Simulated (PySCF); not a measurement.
# H2Se (hydrogen selenide): SVWN5/SBKJC (core potential)

What is the vertical ionisation energy of H2Se (hydrogen selenide) at SVWN5/SBKJC (core potential)? The job is set up through a Python script.

The calculation is run with PySCF 2.14.0.

9 further runs of the same task are left out: 9 set aside as unsound or not needed.

**Measured values to compare with.**

From NIST CCCBDB, for the gas: dipole moment 0.63 D.

The runs below are set against these values where they give the same quantity.

## Step 1: Starting point

H2Se has 3 atoms, charge 0, and is taken as a singlet. As SMILES, `[SeH2]`. The coordinates come from a PBE0-D4/def2-TZVP relaxation.

Bond lengths: Se1–H2 1.467 Å, Se1–H3 1.467 Å. Angles: H2–Se1–H3 91.2°.

## Step 2: The energy at SVWN5/SBKJC (core potential)

run.py

```python
# [SeH2]
from pyscf import gto, dft

mol = gto.Mole()
mol.atom = '''
Se   0.560660  -0.274700   0.280190
H    0.045430   1.091880   0.143880
H   -0.606090  -0.817190  -0.424060
'''
mol.max_memory = 1860
mol.verbose = 3
mol.ecp = {'Se': 'sbkjc'}
mol.spin = 0
mol.charge = 0
mol.basis = 'sbkjc'
mol.build()

myscf = dft.RKS(mol)
myscf.xc = 'svwn'
myscf.grids.level = 5
myscf.conv_tol = 1e-10
myscf.kernel()
if not myscf.converged:
    myscf = myscf.newton().run(myscf.mo_coeff, myscf.mo_occ)

energy = myscf.e_tot
print('E(%s) = %.9f' % ('SVWN5', energy))
```

The run is started by

```sh
$ OMP_NUM_THREADS=1 python run.py
```

Log:

```text
converged SCF energy = -10.4552210982851
E(SVWN5) = -10.455221098
```

It took 0.66 s on 1 thread of AMD EPYC 9R45 (Zen 5), shared host; peak memory 0.12 GiB.

## Step 3: The doublet cation, same level

geometry.xyz

```xyz
3
H2Se
Se     0.560660    -0.274700     0.280190
H      0.045430     1.091880     0.143880
H     -0.606090    -0.817190    -0.424060
```

input.py

```python
from pyscf import gto, dft

molecule = gto.M(
    atom='geometry.xyz',
    spin=1,
    basis='sbkjc',
    verbose=4,
    charge=1,
    ecp={'Se': 'sbkjc'},
    max_memory=1860,
)

mf = dft.UKS(molecule, xc='svwn')
mf.grids.level = 5
mf.conv_tol = 1e-10
mf.kernel()
if not mf.converged:
    mf = mf.newton().run(mf.mo_coeff, mf.mo_occ)

etot = mf.e_tot
print('E = %.10f Eh' % etot)
```

The run is started by

```sh
$ OMP_NUM_THREADS=1 python input.py
```

Log:

```text
PySCF version 2.14.0

[INPUT] num. atoms = 3
[INPUT] num. electrons = 7
[INPUT] charge = 1
[INPUT] spin (= nelec alpha-beta = 2S) = 1
[INPUT] symmetry False subgroup None
[INPUT] Mole.unit = angstrom
[INPUT] Symbol           X                Y                Z      unit          X                Y                Z       unit  Magmom
[INPUT]  1 Se     0.560660000000  -0.274700000000   0.280190000000 AA    1.059493848999  -0.519107766418   0.529482362842 Bohr   0.0
[INPUT]  2 H      0.045430000000   1.091880000000   0.143880000000 AA    0.085850257839   2.063354160890   0.271893794802 Bohr   0.0
[INPUT]  3 H     -0.606090000000  -0.817190000000  -0.424060000000 AA   -1.145344106838  -1.544265291733  -0.801357260383 Bohr   0.0

nuclear repulsion = 4.58168080063978
number of shells = 8
number of NR pGTOs = 26
number of NR cGTOs = 12
basis = sbkjc
ecp = {'Se': 'sbkjc'}

[... 69 lines left out ...]
converged SCF energy = -10.0892936841465  <S^2> = 0.75145651  2S+1 = 2.001456
E = -10.0892936841 Eh
```

Run time: 0.84 s. Hardware: 1 thread of AMD EPYC 9R45 (Zen 5), shared host; peak memory 0.13 GiB.

## Step 4: What came out

At SVWN5/SBKJC (core potential):

| quantity | value |
| --- | --- |
| singlet H2Se: total energy | -10.45522 Eh |
| singlet H2Se: dipole moment | 1.90 D |
| singlet H2Se: HOMO energy | -5.94 eV |
| singlet H2Se: LUMO energy | -0.43 eV |
| singlet H2Se: HOMO–LUMO gap | 5.51 eV |
| doublet cation: total energy | -10.08929 Eh |
| doublet cation: HOMO energy (highest over α and β) | -15.59 eV |
| doublet cation: LUMO energy (lowest over α and β) | -14.02 eV |
| doublet cation: ⟨S²⟩ | 0.751 |
| vertical ionisation energy (to the doublet cation) | 9.957 eV |

Removing an electron at fixed nuclei costs 9.96 eV (230 kcal/mol). −ε(HOMO) before ionisation, 5.94 eV, is 4.02 eV below this ionisation energy. At SVWN5/SBKJC: The measured dipole moment is 0.63 D (NIST CCCBDB); the computed value is 1.27 D (201 %) too high.
